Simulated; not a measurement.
# CH9N3Si: single points with varied inputs

How do the results and run time of CH9N3Si respond when the settings are drawn wide?

The runs use an electronic-structure code, Gaussian basis; the settings change from run to run.

## 1. The molecule

The structure was relaxed beforehand with PBE0-D4 in a triple-zeta def2 set.

SMILES `NC[SiH](N)N`, 14 atoms, charge 0, spin multiplicity 1.

Atoms are counted from 1 here; the program's logs count them from 0.

Bond lengths: N1–C2 1.472 Å, N1–H6 1.014 Å, N1–H7 1.014 Å, C2–Si3 1.883 Å, C2–H8 1.095 Å, C2–H9 1.098 Å, Si3–N4 1.721 Å, Si3–N5 1.714 Å, Si3–H10 1.497 Å, N4–H11 1.008 Å, N4–H12 1.007 Å, N5–H13 1.005 Å, N5–H14 1.006 Å. Angles: C2–N1–H6 109.5°, C2–N1–H7 109.4°, H6–N1–H7 105.8°, N1–C2–Si3 114.3°, N1–C2–H8 108.5°, N1–C2–H9 108.6°, Si3–C2–H8 109.8°, Si3–C2–H9 110.4°, H8–C2–H9 104.8°, C2–Si3–N4 104.8°, C2–Si3–N5 115.8°, C2–Si3–H10 109.6°, N4–Si3–N5 106.0°, N4–Si3–H10 116.8°, N5–Si3–H10 104.3°, Si3–N4–H11 119.4°, Si3–N4–H12 120.2°, H11–N4–H12 110.9° and more.

## 2. wB97X/cc-pVTZ

Set apart from the defaults: multiplicity 3, coordinates scaled by 1.12, a point charge of 0.50 e beside it.

in.yaml

```yaml
crystal:
  periodic: [false, false, false]
  atoms:
    - {symbol: N, position_ang: [0.301508, -1.101453, 1.969945]}
    - {symbol: C, position_ang: [0.998525, 0.179654, 1.202360]}
    - {symbol: Si, position_ang: [0.113859, 0.666669, -0.648895]}
    - {symbol: N, position_ang: [0.419412, -0.876514, -1.763496]}
    - {symbol: N, position_ang: [-1.787000, 0.929483, -0.621232]}
    - {symbol: H, position_ang: [0.218106, -1.975801, 1.249279]}
    - {symbol: H, position_ang: [-0.764129, -0.834593, 2.256882]}
    - {symbol: H, position_ang: [0.957672, 1.150547, 1.950836]}
    - {symbol: H, position_ang: [2.196474, -0.054519, 1.057332]}
    - {symbol: H, position_ang: [0.724904, 2.128720, -1.197179]}
    - {symbol: H, position_ang: [-0.078323, -0.936630, -2.774519]}
    - {symbol: H, position_ang: [1.433672, -1.370575, -1.783163]}
    - {symbol: H, position_ang: [-2.239667, 1.954477, -0.513758]}
    - {symbol: H, position_ang: [-2.509347, 0.107943, -0.352359]}
basis:
  gaussian: {orbitals: cc-pVTZ, point_charges: [{charge: 0.50, position_ang: [5.505, 0.142, 0.002]}]}
magnetization: {spin_polarized: true, initial_magnetization: 2}
hamiltonian: {xc: {name: wB97X}}
```

Started as:

```bash
> dft run in.yaml --threads 4 --pin off --events-out ev --progress --plain --max-ram 10444MiB
```

The log of the run:

```text
Functional definition: wB97X
  name "wB97X"
  cite "Chai & Head-Gordon, J. Chem. Phys. 128, 084106 (2008) doi:10.1063/1.2834918"
  cite "Becke, J. Chem. Phys. 107, 8554 (1997) doi:10.1063/1.475007"
  parameter omega = 0.3/bohr
  parameter cx = 0.157706
  parameter cx1 = 0.726479
  parameter cx2 = 1.04760
  parameter cx3 = -5.70635
  parameter cx4 = 13.2794
  parameter css1 = -4.33879
  parameter css2 = 18.2308
  parameter css3 = -31.7430
  parameter css4 = 17.2901
  parameter cos1 = 2.37031
  parameter cos2 = -11.3995
  parameter cos3 = 6.58405
  parameter cos4 = -3.78132
  # The coefficients of nought are those of the uniform gas.
  exchange = spin_sum(e_x_unif_sr(omega)*poly(b97_u_x, 1 - cx, cx1, cx2, cx3, cx4)) + cx*exact_x_sr(omega)
      + exact_x_lr(omega)
  correlation = spin_sum(e_c_pw_same_spin*poly(b97_u_same, 1, css1, css2, css3, css4))
      + integral(e_c_pw_opposite_spin*poly(b97_u_opposite, 1, cos1, cos2, cos3, cos4))
1513 factors; their error is unknown
361 factors; integrals over basis functions are off by at most 1.2e-5 eV
mean field evaluation 1: about -13515.0426 eV, gradient 4.7e1 eV
mean field evaluation 2: about -13510.5865 eV, gradient 5.6e1 eV
mean field evaluation 4: about -13523.9657 eV, gradient 4.4e0 eV
mean field evaluation 8: about -13524.1270 eV, gradient 4.0e-1 eV
mean field evaluation 16: about -13524.1677 eV, gradient 1.9e-1 eV
mean field evaluation 32: about -13523.6957 eV, gradient 5.6e0 eV
mean field -13524.71242401 eV, -497.0240142031 hartree, gradient 1.3e-5 eV, S^2 2.005341; 2 other end points of the search recorded, 0 dependent functions left out
reference -13524.71239533 eV, -497.0240131489 hartree; 26, 24 occupied and 254, 256 virtual orbitals, 1513 factors
Total energy: -13524.71239533 eV, -497.0240131489 hartree
```

It took 22 s on 4 threads of Arm Neoverse V1, shared host; peak memory 1.3 GiB.

⟨S²⟩ 2.005.

## 3. SPW92/def2-SVP

This run has high accuracy, the search for lower states set to light.

in.yaml

```yaml
crystal:
  periodic: [false, false, false]
  atoms:
    - {symbol: N, position_ang: [0.269203, -0.983440, 1.758880]}
    - {symbol: C, position_ang: [0.891540, 0.160405, 1.073536]}
    - {symbol: Si, position_ang: [0.101660, 0.595240, -0.579371]}
    - {symbol: N, position_ang: [0.374475, -0.782601, -1.574550]}
    - {symbol: N, position_ang: [-1.595536, 0.829896, -0.554672]}
    - {symbol: H, position_ang: [0.194737, -1.764108, 1.115428]}
    - {symbol: H, position_ang: [-0.682258, -0.745172, 2.015073]}
    - {symbol: H, position_ang: [0.855065, 1.027274, 1.741818]}
    - {symbol: H, position_ang: [1.961137, -0.048678, 0.944047]}
    - {symbol: H, position_ang: [0.647236, 1.900643, -1.068910]}
    - {symbol: H, position_ang: [-0.069931, -0.836276, -2.477249]}
    - {symbol: H, position_ang: [1.280064, -1.223727, -1.592110]}
    - {symbol: H, position_ang: [-1.999703, 1.745069, -0.458712]}
    - {symbol: H, position_ang: [-2.240489, 0.096378, -0.314606]}
basis:
  gaussian: {orbitals: def2-SVP}
hamiltonian: {xc: {name: SPW92}}
accuracy: high
scf: {lower_state_search: light}
output: {forces: true}
```

Launched as before.

The log of the run, shortened:

```text
Functional definition: SPW92
  name "SPW92"
  cite "Dirac, Proc. Camb. Phil. Soc. 26, 376 (1930) doi:10.1017/S0305004100016108"
  cite "Slater, Phys. Rev. 81, 385 (1951) doi:10.1103/PhysRev.81.385"
  cite "Perdew & Wang, Phys. Rev. B 45, 13244 (1992) doi:10.1103/PhysRevB.45.13244"
[...]
2899 factors; integrals over basis functions are off by at most 8.7e-9 eV
[...]
mean field -13446.48746438 eV, -494.1492999593 hartree, gradient 3.8e-8 eV, S^2 0.000000; 0 other end points of the search recorded, 0 dependent functions left out
[...]
reference -13446.48746803 eV, -494.1493000934 hartree; 25, 25 occupied and 94, 94 virtual orbitals, 2899 factors
Total energy: -13446.48746803 eV, -494.1493000934 hartree
Atom 0 at     0.269203    -0.983440     1.758880 Å, force     0.783892     0.658213     0.051826 eV/Å
[...]
Atom 4 at    -1.595536     0.829896    -0.554672 Å, force     0.485478    -0.112911    -0.217951 eV/Å
Atom 5 at     0.194737    -1.764108     1.115428 Å, force    -0.044987    -0.538928    -0.498141 eV/Å
Atom 6 at    -0.682258    -0.745172     2.015073 Å, force    -0.684388     0.170632     0.142752 eV/Å
Atom 7 at     0.855065     1.027274     1.741818 Å, force     0.016173     0.531884     0.340848 eV/Å
Atom 8 at     1.961137    -0.048678     0.944047 Å, force     0.636985    -0.056222    -0.092638 eV/Å
Atom 9 at     0.647236     1.900643    -1.068910 Å, force     0.098222     0.354950    -0.098633 eV/Å
Atom 10 at    -0.069931    -0.836276    -2.477249 Å, force    -0.391449    -0.023068    -0.664721 eV/Å
Atom 11 at     1.280064    -1.223727    -1.592110 Å, force     0.698492    -0.344207     0.036480 eV/Å
Atom 12 at    -1.999703     1.745069    -0.458712 Å, force    -0.281754     0.729463     0.049100 eV/Å
Atom 13 at    -2.240489     0.096378    -0.314606 Å, force    -0.470743    -0.619181     0.181913 eV/Å
Dipole moment:    -0.270908    -0.052369    -0.252501 e Å
```

It took 3.4 s on 4 threads of Arm Neoverse V1, shared host; peak memory 0.4 GiB.

Largest force 1.027 eV/Å, dipole 1.80 D.

## 4. PBEsol/cc-pVTZ

This run has charge -1, multiplicity 2, restricted open-shell orbitals, D3(BJ) with three-body dispersion.

Changes to in.yaml since step 3:

```diff
@@ -18,6 +18,6 @@
 basis:
-  gaussian: {orbitals: def2-SVP}
-hamiltonian: {xc: {name: SPW92}}
-accuracy: high
-scf: {lower_state_search: light}
+  gaussian: {orbitals: cc-pVTZ}
+total_charge: -1
+magnetization: {spin_polarized: false, initial_magnetization: 1}
+hamiltonian: {xc: {name: PBEsol}, dispersion: d3bjatm}
 output: {forces: true}
```

The command is unchanged.

The log of the run, shortened:

```text
Functional definition: PBEsol
  name "PBEsol"
  cite "Perdew et al., Phys. Rev. Lett. 100, 136406 (2008) doi:10.1103/PhysRevLett.100.136406"
  cite "Perdew, Burke & Ernzerhof, Phys. Rev. Lett. 77, 3865 (1996) doi:10.1103/PhysRevLett.77.3865"
  parent pbesol
[...]
1504 factors; their error is unknown
[...]
mean field -13485.60009470 eV, -495.5866626120 hartree, gradient 3.6e-5 eV, S^2 0.750000; 6 other end points of the search recorded, 0 dependent functions left out
[...]
reference -13485.60015067 eV, -495.5866646691 hartree; 26, 25 occupied and 254, 255 virtual orbitals, 1504 factors
Total energy: -13485.71965952 eV, -495.5910565381 hartree
Atom 0 at     0.269203    -0.983440     1.758880 Å, force     1.014882     0.012349     0.876216 eV/Å
Atom 1 at     0.891540     0.160405     1.073536 Å, force    -0.148856     0.056336    -0.322043 eV/Å
[...]
Atom 4 at    -1.595536     0.829896    -0.554672 Å, force     0.408838     0.132191    -0.524146 eV/Å
Atom 5 at     0.194737    -1.764108     1.115428 Å, force    -0.108498    -0.434487    -0.599714 eV/Å
Atom 6 at    -0.682258    -0.745172     2.015073 Å, force    -0.861036     0.255803    -0.017347 eV/Å
Atom 7 at     0.855065     1.027274     1.741818 Å, force    -0.119327     0.345870     0.326908 eV/Å
Atom 8 at     1.961137    -0.048678     0.944047 Å, force     0.448451    -0.184110    -0.088475 eV/Å
Atom 9 at     0.647236     1.900643    -1.068910 Å, force     0.231554     0.458721    -0.038024 eV/Å
Atom 10 at    -0.069931    -0.836276    -2.477249 Å, force    -0.429584     0.014253    -0.803578 eV/Å
Atom 11 at     1.280064    -1.223727    -1.592110 Å, force     1.089306    -0.587952     0.043373 eV/Å
Atom 12 at    -1.999703     1.745069    -0.458712 Å, force    -0.455484     0.960381     0.163802 eV/Å
Atom 13 at    -2.240489     0.096378    -0.314606 Å, force    -0.478307    -0.719665     0.372403 eV/Å
Dipole moment:     0.147455     0.280346    -0.044489 e Å
```

Run time: 13 s. Hardware: 4 threads of Arm Neoverse V1, shared host; peak memory 0.62 GiB.

Largest force 1.341 eV/Å.

## 5. PBE-QIDH/aug-cc-pVDZ

This run has charge +1, multiplicity 2.

Changes to in.yaml since step 4:

```diff
@@ -18,6 +18,5 @@
 basis:
-  gaussian: {orbitals: cc-pVTZ}
-total_charge: -1
-magnetization: {spin_polarized: false, initial_magnetization: 1}
-hamiltonian: {xc: {name: PBEsol}, dispersion: d3bjatm}
-output: {forces: true}
+  gaussian: {orbitals: aug-cc-pVDZ}
+total_charge: 1
+magnetization: {spin_polarized: true, initial_magnetization: 1}
+hamiltonian: {xc: {name: PBE-QIDH}}
```

Same command.

The log of the run, shortened:

```text
Functional definition: PBE-QIDH
  name "PBE-QIDH"
  cite "Brémond, Sancho-García, Pérez-Jiménez & Adamo, J. Chem. Phys. 141, 031101 (2014) doi:10.1063/1.4890314"
  cite "Perdew, Burke & Ernzerhof, Phys. Rev. Lett. 77, 3865 (1996) doi:10.1103/PhysRevLett.77.3865"
[...]
1957 factors; integrals over basis functions are off by at most 8.7e-4 eV
[...]
mean field -13502.89172108 eV, -496.2221181609 hartree, gradient 9.8e-6 eV, S^2 0.763179; 0 other end points of the search recorded, 0 dependent functions left out
9 core orbitals not correlated: weight in the atoms' cores, before any rotation towards them, 1.000 or more for the frozen orbitals, at most 0.000 for the correlated occupied ones
reference -13502.89174081 eV, -496.2221188860 hartree; 16, 15 occupied and 175, 176 virtual orbitals, 1957 factors
second order -23.85622059 eV of doubles, -0.00000000 eV of singles
Total energy: -13510.84381434 eV, -496.5143521981 hartree
```

Run time: 9 s. Hardware: 4 threads of Arm Neoverse V1, shared host; peak memory 0.8 GiB.

⟨S²⟩ 0.763.

## 6. BLYP/cc-pVTZ-DK

Options: coordinates scaled by 1.12, D4 dispersion.

in.yaml

```yaml
crystal:
  periodic: [false, false, false]
  atoms:
    - {symbol: N, position_ang: [0.301508, -1.101453, 1.969945]}
    - {symbol: C, position_ang: [0.998525, 0.179654, 1.202360]}
    - {symbol: Si, position_ang: [0.113859, 0.666669, -0.648895]}
    - {symbol: N, position_ang: [0.419412, -0.876514, -1.763496]}
    - {symbol: N, position_ang: [-1.787000, 0.929483, -0.621232]}
    - {symbol: H, position_ang: [0.218106, -1.975801, 1.249279]}
    - {symbol: H, position_ang: [-0.764129, -0.834593, 2.256882]}
    - {symbol: H, position_ang: [0.957672, 1.150547, 1.950836]}
    - {symbol: H, position_ang: [2.196474, -0.054519, 1.057332]}
    - {symbol: H, position_ang: [0.724904, 2.128720, -1.197179]}
    - {symbol: H, position_ang: [-0.078323, -0.936630, -2.774519]}
    - {symbol: H, position_ang: [1.433672, -1.370575, -1.783163]}
    - {symbol: H, position_ang: [-2.239667, 1.954477, -0.513758]}
    - {symbol: H, position_ang: [-2.509347, 0.107943, -0.352359]}
basis:
  gaussian: {orbitals: cc-pVTZ-DK}
hamiltonian: {xc: {name: BLYP}, dispersion: d4}
```

Launched as before.

The log of the run:

```text
Functional definition: BLYP
  name "BLYP"
  cite "Becke, Phys. Rev. A 38, 3098 (1988) doi:10.1103/PhysRevA.38.3098"
  cite "Lee, Yang & Parr, Phys. Rev. B 37, 785 (1988) doi:10.1103/PhysRevB.37.785"
  parameter beta = 0.0042
  parameter a = 0.04918
  parameter b = 0.132
  parameter c = 0.2533
  parameter d = 0.349
  exchange = b88_x(beta = beta)
  correlation = lyp_c(a = a, b = b, c = c, d = d)
1508 factors; their error is unknown
mean field evaluation 1: about -13524.3753 eV, gradient 1.1e2 eV
mean field evaluation 2: about -13400.1415 eV, gradient 2.2e2 eV
mean field evaluation 4: about -13546.8755 eV, gradient 3.4e1 eV
mean field evaluation 8: about -13549.4574 eV, gradient 3.1e-1 eV
mean field evaluation 16: about -13549.4028 eV, gradient 1.4e-3 eV
mean field -13549.40276709 eV, -497.9313675757 hartree, gradient 5.1e-5 eV, S^2 0.000000; 0 other end points of the search recorded, 0 dependent functions left out
reference -13549.40317886 eV, -497.9313827078 hartree; 25, 25 occupied and 255, 255 virtual orbitals, 1508 factors
Total energy: -13549.99246451 eV, -497.9530385560 hartree
Relativity: scalar
```

Wall time 2.5 s (4 threads of Arm Neoverse V1, shared host); peak memory 0.37 GiB.

(Part 1 of 2 ends here.)
